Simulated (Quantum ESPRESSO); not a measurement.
Si2Ru, 3 atoms in the cell. The structure is cubic, space group Fm-3m (No. 225). Conventional cell: a = 5.683 Å, b = 5.683 Å, c = 5.683 Å, α = 90.00°, β = 90.00°, γ = 90.00°. Ru (site symmetry m-3m) has 8 Si at 2.46 Å as nearest neighbours. Si (site symmetry -43m) has 4 Ru at 2.46 Å as nearest neighbours. The cell comes from a database or a generator and needn't be the stable form of this composition.

```yaml
Program: Quantum ESPRESSO 7.5
Task: phonons
Functional: PBE
Potentials_or_basis: SPMS 1.0 PBE
Cutoff: 952 eV
Density_cutoff: 3810 eV
k_mesh: 6 × 6 × 6
Occupations: cold, width 0.2 eV
Spin: no spin polarisation
Mixing_beta: 0.5
Most_SCF_iterations: 120
SCF_threshold: 6e-10 Ry
```

Potentials or basis: SPMS 1.0 PBE.

Run with:

```console
$ OMP_NUM_THREADS=1 pw.x -in pw.in > pw.out
$ OMP_NUM_THREADS=1 pw.x -in scf2.in > scf2.out
$ OMP_NUM_THREADS=1 ph.x -in ph.in > ph.out
$ OMP_NUM_THREADS=1 dynmat.x -in dynmat.in > dynmat.out
```

Hardware: 1 thread of Arm Neoverse V1, with other jobs on the host.

**Question.** Estimate the wall time of this run.

**Answer.** Wall time 9.7 min on 1 thread of Arm Neoverse V1 (shared host), peak memory 0.09 GiB. Counts: scf iterations 14, k pools 1, bands 19, k points 16, g dense 24357.
